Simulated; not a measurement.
# In2SbSe3: what a guessed cell relaxes into

Where does this trial cell of In2SbSe3 go when cell and atoms are let free?

Method: DFT PBE, scalar-relativistic, plane waves, PAW.

## 1. The system as given

It takes space group R-3m (No. 166, trigonal). The conventional cell has a = 6.437 Å, b = 6.437 Å, c = 15.276 Å, α = 90.00°, β = 90.00°, γ = 120.00°. Around In (site symmetry 3m) lie 9 Se at 3.68 to 3.75 Å and 3 Sb at 3.77 Å and 4 In at 3.84 to 3.92 Å. Around Sb (site symmetry -3m) lie 6 Se at 3.15 Å. Around Se (site symmetry 2/m) lie 2 Sb at 3.15 Å and 4 Se at 3.22 Å and 6 In at 3.68 to 3.75 Å.

Structure file:

```cif
data_structure
_symmetry_space_group_name_H-M 'P 1'
_symmetry_Int_Tables_number 1
_cell_length_a 6.3038
_cell_length_b 6.3038
_cell_length_c 6.3038
_cell_angle_alpha 61.400
_cell_angle_beta 61.400
_cell_angle_gamma 61.400
_cell_volume 182.70
loop_
_atom_site_label
_atom_site_type_symbol
_atom_site_fract_x
_atom_site_fract_y
_atom_site_fract_z
_atom_site_occupancy
In1 In 0.62569 0.62569 0.62569 1
In2 In 0.37431 0.37431 0.37431 1
Sb1 Sb 0.00000 0.00000 0.00000 1
Se1 Se 0.00000 0.50000 0.00000 1
Se2 Se 0.50000 0.00000 0.00000 1
Se3 Se 0.00000 0.00000 0.50000 1
```

Recipe of the guess: species swapped into a database cell of Y2Al3Fe (R-3m, No. 166), with In on the Y sites, Se on the Al sites and Sb on the Fe sites. Lengths come from tabulated atomic sizes and are only a guess.

## 2. A first look at the guess

input.yaml

```yaml
crystal:
  lattice:
    - [3.21833548, 1.85810685, 5.09186959]
    - [-3.21833548, 1.85810685, 5.09186959]
    - [0.0, -3.71621371, 5.09186959]
  atoms:
    - { symbol: In, position: [0.62569058, 0.62569058, 0.62569058] }
    - { symbol: In, position: [0.37430942, 0.37430942, 0.37430942] }
    - { symbol: Sb, position: [0.0, 0.0, 0.0] }
    - { symbol: Se, position: [0.0, 0.5, 0.0] }
    - { symbol: Se, position: [0.5, 0.0, 0.0] }
    - { symbol: Se, position: [0.0, 0.0, 0.5] }
basis:
  ecutwfc: 420
kpoints:
  mp_grid: { grid: [3, 3, 3] }
hamiltonian:
  xc: pbe
scf:
  occupations: { method: gaussian, width: 0.1 }
  lower_state_search: "off"
output:
  forces: true
  stress: true
  eigenvalues: true
```

Command:

```sh
> dft run input.yaml --threads 1 --pin off --max-ram 2560MiB --backend cpu --events-out ev --progress --plain --runs-dir out
```

Output (excerpt; [...] marks lines left out):

```text
Warning: RAYON_NUM_THREADS=1 ignored (pool sized by the plan → 1); use --threads N
[...]
Pseudopotentials: kind: paw
Pseudopotential: In, paw, valence charge 13, recommended cutoff 420 eV (normal), In.paw
Pseudopotential: Sb, paw, valence charge 15, recommended cutoff 420 eV (normal), Sb.paw
Pseudopotential: Se, paw, valence charge 16, recommended cutoff 420 eV (normal), Se.paw
Functional definition: PBE
[...]
Crystal: 6 atoms, lattice volume = 182.697 Å³
Basis set: ecut = 420 eV, 3587 PW (Γ), exchange–correlation on 90×90×90 points (8 copies of the dense FFT grid, shifted against one another)
Bands: 54, of which v1, the nominal top of the filled ones, is band 45 counted from 1 (44 counted from 0)
[...]
SCF converged after 8 iterations
Free energy (F): -34086.056961 eV
[...]
E sigma→0 (E₀):  -34086.035677 eV
Entropy (-TS):   -0.042569 eV (-7.095 meV/atom)
Fermi energy:    7.308735 eV
[...]
--- Forces (eV/Å), atoms counted from 1 ---
  atom   1  In     0.00000000     0.00000000    -0.01116359
  atom   2  In     0.00000000    -0.00000000     0.01116359
  atom   3  Sb     0.00000000     0.00000000    -0.00000000
  atom   4  Se     0.00000000     0.00000000     0.00000000
  atom   5  Se     0.00000000     0.00000000     0.00000000
  atom   6  Se     0.00000000    -0.00000000     0.00000000
[...]
--- Stress (GPa, compression-positive) ---
       -2.427625       0.000000       0.000000
        0.000000      -2.427625       0.000000
        0.000000       0.000000      -5.878675
  P = ⅓ Tr σ = -3.5780 GPa (-35.780 kbar)
--- Band table (eV; the first three rows and the last of 6) ---
[...]
```

Wall time 1.3 s (1 thread of AMD EPYC 9R45 (Zen 5), shared host); peak memory 0.53 GiB.

Read-out: pressure -3.6 GPa, largest force 0.01 eV/Å, gap on this mesh none (metal). The coarse relaxation is skipped.

[end of part 1 of 4]
